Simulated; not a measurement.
# C2H8GeN2: a spread of methods and bases, part 2 of 2

Gaussian basis; the settings change from run to run. The steps go on from the part before.

### 6 wB97/x2c-TZVPPall

Set apart from the defaults: charge +1, multiplicity 2, a point charge of 1.00 e beside it.

File in.yaml:

```yaml
crystal:
  periodic: [false, false, false]
  atoms:
    - {symbol: C, position_ang: [-0.095842, 1.061017, 0.532718]}
    - {symbol: N, position_ang: [0.401019, -0.194115, 0.042073]}
    - {symbol: C, position_ang: [1.678951, -0.550401, 0.604241]}
    - {symbol: Ge, position_ang: [-0.383028, -1.375992, -1.127827]}
    - {symbol: N, position_ang: [-1.992348, -0.544626, -1.387790]}
    - {symbol: H, position_ang: [-0.970421, 1.390869, -0.028484]}
    - {symbol: H, position_ang: [-0.371810, 1.010361, 1.595917]}
    - {symbol: H, position_ang: [0.665423, 1.846961, 0.432648]}
    - {symbol: H, position_ang: [1.629858, -0.656618, 1.697346]}
    - {symbol: H, position_ang: [2.442745, 0.208288, 0.382894]}
    - {symbol: H, position_ang: [2.022094, -1.503692, 0.192709]}
    - {symbol: H, position_ang: [-2.366564, 0.263502, -0.917294]}
    - {symbol: H, position_ang: [-2.660078, -0.955555, -2.019160]}
basis:
  gaussian: {orbitals: x2c-TZVPPall, point_charges: [{charge: 1.00, position_ang: [5.921, 0.815, -0.101]}]}
total_charge: 1
magnetization: {spin_polarized: true, initial_magnetization: 1}
hamiltonian: {xc: {name: wB97}}
```

Run with:

```bash
dft run in.yaml --threads 4 --pin off --events-out ev --progress --plain --max-ram 11315MiB
```

The log of the run:

```text
Functional definition: wB97
  name "wB97"
  cite "Chai & Head-Gordon, J. Chem. Phys. 128, 084106 (2008) doi:10.1063/1.2834918"
  cite "Becke, J. Chem. Phys. 107, 8554 (1997) doi:10.1063/1.475007"
  parameter omega = 0.4/bohr
  parameter cx1 = 1.13116
  parameter cx2 = -2.74915
  parameter cx3 = 12.0900
  parameter cx4 = -5.71642
  parameter css1 = -2.55352
  parameter css2 = 11.8926
  parameter css3 = -26.9452
  parameter css4 = 17.0927
  parameter cos1 = 3.99051
  parameter cos2 = -17.0066
  parameter cos3 = 1.07292
  parameter cos4 = 8.88211
  # The coefficients of nought are those of the uniform gas.
  exchange = spin_sum(e_x_unif_sr(omega)*poly(b97_u_x, 1, cx1, cx2, cx3, cx4)) + exact_x_lr(omega)
  correlation = spin_sum(e_c_pw_same_spin*poly(b97_u_same, 1, css1, css2, css3, css4))
      + integral(e_c_pw_opposite_spin*poly(b97_u_opposite, 1, cos1, cos2, cos3, cos4))
1522 factors; their error is unknown
463 factors; integrals over basis functions are off by at most 1.7e-5 eV
mean field evaluation 1: about -62277.6352 eV, gradient 6.2e1 eV
mean field evaluation 2: about -62261.6495 eV, gradient 8.7e1 eV
mean field evaluation 4: about -62293.9769 eV, gradient 6.7e0 eV
mean field evaluation 8: about -62294.2857 eV, gradient 1.1e0 eV
mean field evaluation 16: about -62294.7402 eV, gradient 5.4e-1 eV
mean field evaluation 32: about -62293.8459 eV, gradient 5.7e0 eV
mean field -62294.74523956 eV, -2289.2896626591 hartree, gradient 2.2e-5 eV, S^2 0.767703; 4 other end points of the search recorded, 0 dependent functions left out
reference -62294.74522898 eV, -2289.2896622703 hartree; 33, 32 occupied and 251, 252 virtual orbitals, 1522 factors
Total energy: -62294.74522898 eV, -2289.2896622703 hartree
Relativity: scalar
```

Wall time 48 s (4 threads of Arm Neoverse V2, shared host); peak memory 1.5 GiB.

⟨S²⟩ 0.768.

### 7 wB97X/aug-cc-pVTZ

Options: relativity set to scalar, high accuracy.

in.yaml: that of step 6 with these lines changed.

```diff
@@ -17,5 +17,4 @@
 basis:
-  gaussian: {orbitals: x2c-TZVPPall, point_charges: [{charge: 1.00, position_ang: [5.921, 0.815, -0.101]}]}
-total_charge: 1
-magnetization: {spin_polarized: true, initial_magnetization: 1}
-hamiltonian: {xc: {name: wB97}}
+  gaussian: {orbitals: aug-cc-pVTZ}
+hamiltonian: {xc: {name: wB97X}, pseudopotentials: {relativity: scalar}}
+accuracy: high
```

The command is unchanged.

The log of the run:

```text
Functional definition: wB97X
  name "wB97X"
  cite "Chai & Head-Gordon, J. Chem. Phys. 128, 084106 (2008) doi:10.1063/1.2834918"
  cite "Becke, J. Chem. Phys. 107, 8554 (1997) doi:10.1063/1.475007"
  parameter omega = 0.3/bohr
  parameter cx = 0.157706
  parameter cx1 = 0.726479
  parameter cx2 = 1.04760
  parameter cx3 = -5.70635
  parameter cx4 = 13.2794
  parameter css1 = -4.33879
  parameter css2 = 18.2308
  parameter css3 = -31.7430
  parameter css4 = 17.2901
  parameter cos1 = 2.37031
  parameter cos2 = -11.3995
  parameter cos3 = 6.58405
  parameter cos4 = -3.78132
  # The coefficients of nought are those of the uniform gas.
  exchange = spin_sum(e_x_unif_sr(omega)*poly(b97_u_x, 1 - cx, cx1, cx2, cx3, cx4)) + cx*exact_x_sr(omega)
      + exact_x_lr(omega)
  correlation = spin_sum(e_c_pw_same_spin*poly(b97_u_same, 1, css1, css2, css3, css4))
      + integral(e_c_pw_opposite_spin*poly(b97_u_opposite, 1, cos1, cos2, cos3, cos4))
6461 factors; integrals over basis functions are off by at most 4.1e-9 eV
870 factors; integrals over basis functions are off by at most 2.7e-9 eV
mean field evaluation 1: about -62163.8717 eV, gradient 7.6e1 eV
mean field evaluation 2: about -62160.6517 eV, gradient 8.6e1 eV
mean field evaluation 4: about -62175.5762 eV, gradient 4.3e0 eV
mean field evaluation 8: about -62175.7346 eV, gradient 3.3e-1 eV
mean field evaluation 16: about -62175.7350 eV, gradient 3.5e-4 eV
mean field -62175.73502274 eV, -2284.9161178590 hartree, gradient 5.8e-8 eV, S^2 0.000000; 0 other end points of the search recorded, 0 dependent functions left out
reference -62175.73501640 eV, -2284.9161176259 hartree; 33, 33 occupied and 394, 394 virtual orbitals, 6461 factors
Total energy: -62175.73501640 eV, -2284.9161176259 hartree
Relativity: scalar
```

It took 2.2 min on 4 threads of Arm Neoverse V2, shared host; peak memory 8.4 GiB.

### 8 r2SCAN50/6-31G*

in.yaml: that of step 7 with these lines changed.

```diff
@@ -17,4 +17,3 @@
 basis:
-  gaussian: {orbitals: aug-cc-pVTZ}
-hamiltonian: {xc: {name: wB97X}, pseudopotentials: {relativity: scalar}}
-accuracy: high
+  gaussian: {orbitals: "6-31G*"}
+hamiltonian: {xc: {name: r2SCAN50}}
```

The command is unchanged.

The log of the run:

```text
Functional definition: r2SCAN50
  name "r2SCAN50"
  cite "Bursch, Neugebauer, Ehlert & Grimme, J. Chem. Phys. 156, 134105 (2022) doi:10.1063/5.0086040"
  cite "Furness, Kaplan, Ning, Perdew & Sun, J. Phys. Chem. Lett. 11, 8208 (2020) doi:10.1021/acs.jpclett.0c02405"
  cite "Furness, Kaplan, Ning, Perdew & Sun, J. Phys. Chem. Lett. 11, 9248 (2020) doi:10.1021/acs.jpclett.0c03077"
  parent r2scan
  parameter a = 0.5
  parameter k0 = 0.174
  parameter k1 = 0.065
  parameter a1 = 4.9479
  exchange = (1 - a)*r2scan_x(k0 = k0, k1 = k1, a1 = a1) + a*exact_x
  correlation = r2scan_c
1129 factors; integrals over basis functions are off by at most 6.2e-4 eV
mean field evaluation 1: about -61682.6929 eV, gradient 5.6e1 eV
mean field evaluation 2: about -61680.7931 eV, gradient 6.2e1 eV
mean field evaluation 4: about -61689.1376 eV, gradient 2.5e0 eV
mean field evaluation 8: about -61689.6263 eV, gradient 3.1e-1 eV
mean field evaluation 16: about -61689.6264 eV, gradient 9.9e-5 eV
mean field -61689.62644696 eV, -2267.0519571950 hartree, gradient 4.8e-5 eV, S^2 0.000000; 0 other end points of the search recorded, 0 dependent functions left out
reference -61689.62645284 eV, -2267.0519574114 hartree; 33, 33 occupied and 78, 78 virtual orbitals, 1129 factors
Total energy: -61689.62645284 eV, -2267.0519574114 hartree
```

It took 3.5 s on 4 threads of Arm Neoverse V2, shared host.

### 9 BHLYP/def2-SVP

This run has density fitting with cc-pVTZ-jkfit.

in.yaml: that of step 8 with these lines changed.

```diff
@@ -17,3 +17,3 @@
 basis:
-  gaussian: {orbitals: "6-31G*"}
-hamiltonian: {xc: {name: r2SCAN50}}
+  gaussian: {orbitals: def2-SVP, fitting: {mean_field: cc-pVTZ-jkfit}}
+hamiltonian: {xc: {name: BHLYP}}
```

Same command.

The log of the run:

```text
Functional definition: BHLYP
  name "BHLYP"
  cite "Becke, J. Chem. Phys. 98, 1372 (1993) doi:10.1063/1.464304"
  cite "Becke, Phys. Rev. A 38, 3098 (1988) doi:10.1103/PhysRevA.38.3098"
  cite "Lee, Yang & Parr, Phys. Rev. B 37, 785 (1988) doi:10.1103/PhysRevB.37.785"
  parameter a = 0.5
  exchange = (1 - a)*b88_x + a*exact_x
  correlation = lyp_c
763 factors; integrals over basis functions are off by at most 1.2e-1 eV
mean field evaluation 1: about -61680.1270 eV, gradient 6.1e1 eV
mean field evaluation 2: about -61676.3708 eV, gradient 7.3e1 eV
mean field evaluation 4: about -61688.3126 eV, gradient 3.0e0 eV
mean field evaluation 8: about -61688.3323 eV, gradient 3.9e-2 eV
mean field -61688.33235192 eV, -2267.0044000797 hartree, gradient 5.9e-5 eV, S^2 0.000000; 0 other end points of the search recorded, 0 dependent functions left out
reference -61688.33252221 eV, -2267.0044063376 hartree; 33, 33 occupied and 95, 95 virtual orbitals, 763 factors
Total energy: -61688.33252221 eV, -2267.0044063376 hartree
```

Wall time 1.4 s (4 threads of Arm Neoverse V2, shared host).

### 10 B2PLYP/6-31G

This run has atoms shaken by 0.15 Å, a grid of angular degree 23.

File in.yaml:

```yaml
crystal:
  periodic: [false, false, false]
  atoms:
    - {symbol: C, position_ang: [-0.241138, 1.316907, 0.339836]}
    - {symbol: N, position_ang: [0.306222, -0.056510, 0.159712]}
    - {symbol: C, position_ang: [1.564486, -0.629613, 0.737222]}
    - {symbol: Ge, position_ang: [-0.578773, -1.250696, -1.249163]}
    - {symbol: N, position_ang: [-2.019291, -0.602067, -1.072995]}
    - {symbol: H, position_ang: [-1.125695, 1.320817, -0.039534]}
    - {symbol: H, position_ang: [-0.519746, 1.313357, 1.471145]}
    - {symbol: H, position_ang: [1.055457, 1.789579, 0.547790]}
    - {symbol: H, position_ang: [1.730389, -0.582004, 1.471411]}
    - {symbol: H, position_ang: [2.401735, 0.054821, 0.623284]}
    - {symbol: H, position_ang: [2.113867, -1.755922, 0.134452]}
    - {symbol: H, position_ang: [-2.107186, 0.193473, -0.818257]}
    - {symbol: H, position_ang: [-2.543037, -0.975162, -2.001941]}
basis:
  gaussian: {orbitals: 6-31G, final_grid: {core_spheres: 8, valence_spheres: 7, degree: 23}}
hamiltonian: {xc: {name: B2PLYP}}
output: {forces: true}
```

Same command.

The log of the run:

```text
Functional definition: B2PLYP
  name "B2PLYP"
  cite "Grimme, J. Chem. Phys. 124, 034108 (2006) doi:10.1063/1.2148954"
  cite "Becke, Phys. Rev. A 38, 3098 (1988) doi:10.1103/PhysRevA.38.3098"
  cite "Lee, Yang & Parr, Phys. Rev. B 37, 785 (1988) doi:10.1103/PhysRevB.37.785"
  parameter a = 0.53
  parameter c = 0.27
  exchange = (1 - a)*b88_x + a*exact_x
  correlation = (1 - c)*lyp_c + c*(mp2_os + mp2_ss)
1029 factors; integrals over basis functions are off by at most 2.5e-4 eV
mean field evaluation 1: about -61647.7413 eV, gradient 6.2e1 eV
mean field evaluation 2: about -61647.8281 eV, gradient 6.1e1 eV
mean field evaluation 4: about -61656.0905 eV, gradient 1.4e1 eV
mean field evaluation 8: about -61656.5078 eV, gradient 2.6e-1 eV
mean field evaluation 16: about -61656.5081 eV, gradient 2.9e-5 eV
mean field -61656.50811240 eV, -2265.8348808486 hartree, gradient 8.9e-7 eV, S^2 0.000000; 0 other end points of the search recorded, 0 dependent functions left out
13 core orbitals not correlated: weight in the atoms' cores, before any rotation towards them, 1.000 or more for the frozen orbitals, at most 0.000 for the correlated occupied ones
reference -61656.50824936 eV, -2265.8348858817 hartree; 20, 20 occupied and 48, 48 virtual orbitals, 1029 factors
second order -21.44606364 eV of doubles, -0.00000000 eV of singles
the calculation of the forces begins
Total energy: -61662.29868654 eV, -2266.0476805232 hartree
Atom 0 at    -0.241138     1.316907     0.339836 Å, force    10.679218    -2.851578     8.829029 eV/Å
Atom 1 at     0.306222    -0.056510     0.159712 Å, force    -0.970356    -4.172195    -2.536493 eV/Å
Atom 2 at     1.564486    -0.629613     0.737222 Å, force    -4.632828    -1.925371   -35.233025 eV/Å
Atom 3 at    -0.578773    -1.250696    -1.249163 Å, force    11.434462    -3.945724     1.497565 eV/Å
Atom 4 at    -2.019291    -0.602067    -1.072995 Å, force    -7.771939   -10.226232    -7.927902 eV/Å
Atom 5 at    -1.125695     1.320817    -0.039534 Å, force    -5.006784     1.938692    -4.178526 eV/Å
Atom 6 at    -0.519746     1.313357     1.471145 Å, force     0.247063     0.743532    -1.211517 eV/Å
Atom 7 at     1.055457     1.789579     0.547790 Å, force    -3.917600     0.953452    -1.661000 eV/Å
Atom 8 at     1.730389    -0.582004     1.471411 Å, force     4.576726    -0.410028    34.824475 eV/Å
Atom 9 at     2.401735     0.054821     0.623284 Å, force     1.033109     1.350104    -2.197079 eV/Å
Atom 10 at     2.113867    -1.755922     0.134452 Å, force    -2.465336     3.482018     2.006853 eV/Å
Atom 11 at    -2.107186     0.193473    -0.818257 Å, force    -3.311971    13.160106     4.492085 eV/Å
Atom 12 at    -2.543037    -0.975162    -2.001941 Å, force     0.106237     1.903225     3.295535 eV/Å
Dipole moment:    -0.265350     0.273189    -0.113884 e Å
```

It took 2.6 s on 4 threads of Arm Neoverse V2, shared host.

Largest force 35.588 eV/Å, dipole 1.91 D.

### 11 The runs in one table

```csv
level,charge,multiplicity,geometry,functions,energy (eV),time
B2PLYP/def2-SVP,0,1,shaken,128,-61675.854,7.5 s
RPA/def2-SVPD,0,1,relaxed,182,-61648.678,30 s
HSE06/def2-TZVPP,0,1,"shaken, point charge",284,-61690.600,3.5 s
B2GP-PLYP/def2-SVP,0,1,shaken,128,-61663.148,3.1 s
wB97/x2c-TZVPPall,1,2,"relaxed, point charge",284,-62294.745,48 s
wB97X/aug-cc-pVTZ,0,1,relaxed,427,-62175.735,2.2 min
r2SCAN50/6-31G*,0,1,relaxed,111,-61689.626,3.5 s
BHLYP/def2-SVP,0,1,relaxed,128,-61688.333,1.4 s
B2PLYP/6-31G,0,1,shaken,81,-61662.299,2.6 s
```

### 12 Summary of results

The summary covers parts 1 to 2.

| quantity | value |
| --- | --- |
| runs | 9 |
| quickest | BHLYP/def2-SVP, 1.4 s |
| slowest | wB97X/aug-cc-pVTZ, 2.2 min |
| spread of total energies, same state and geometry | 527.1 eV |

**Reading.** wB97X/aug-cc-pVTZ took 95 times as long as BHLYP/def2-SVP. The jobs differ in tasks and options as well as level. The totals spread over 527 eV; they can't be compared across methods or bases. Some of these runs are scalar-relativistic and others not, which shifts the totals of all-electron atoms past neon by several eV an atom and more; core potentials, where a basis has them, take the core out of the total altogether.
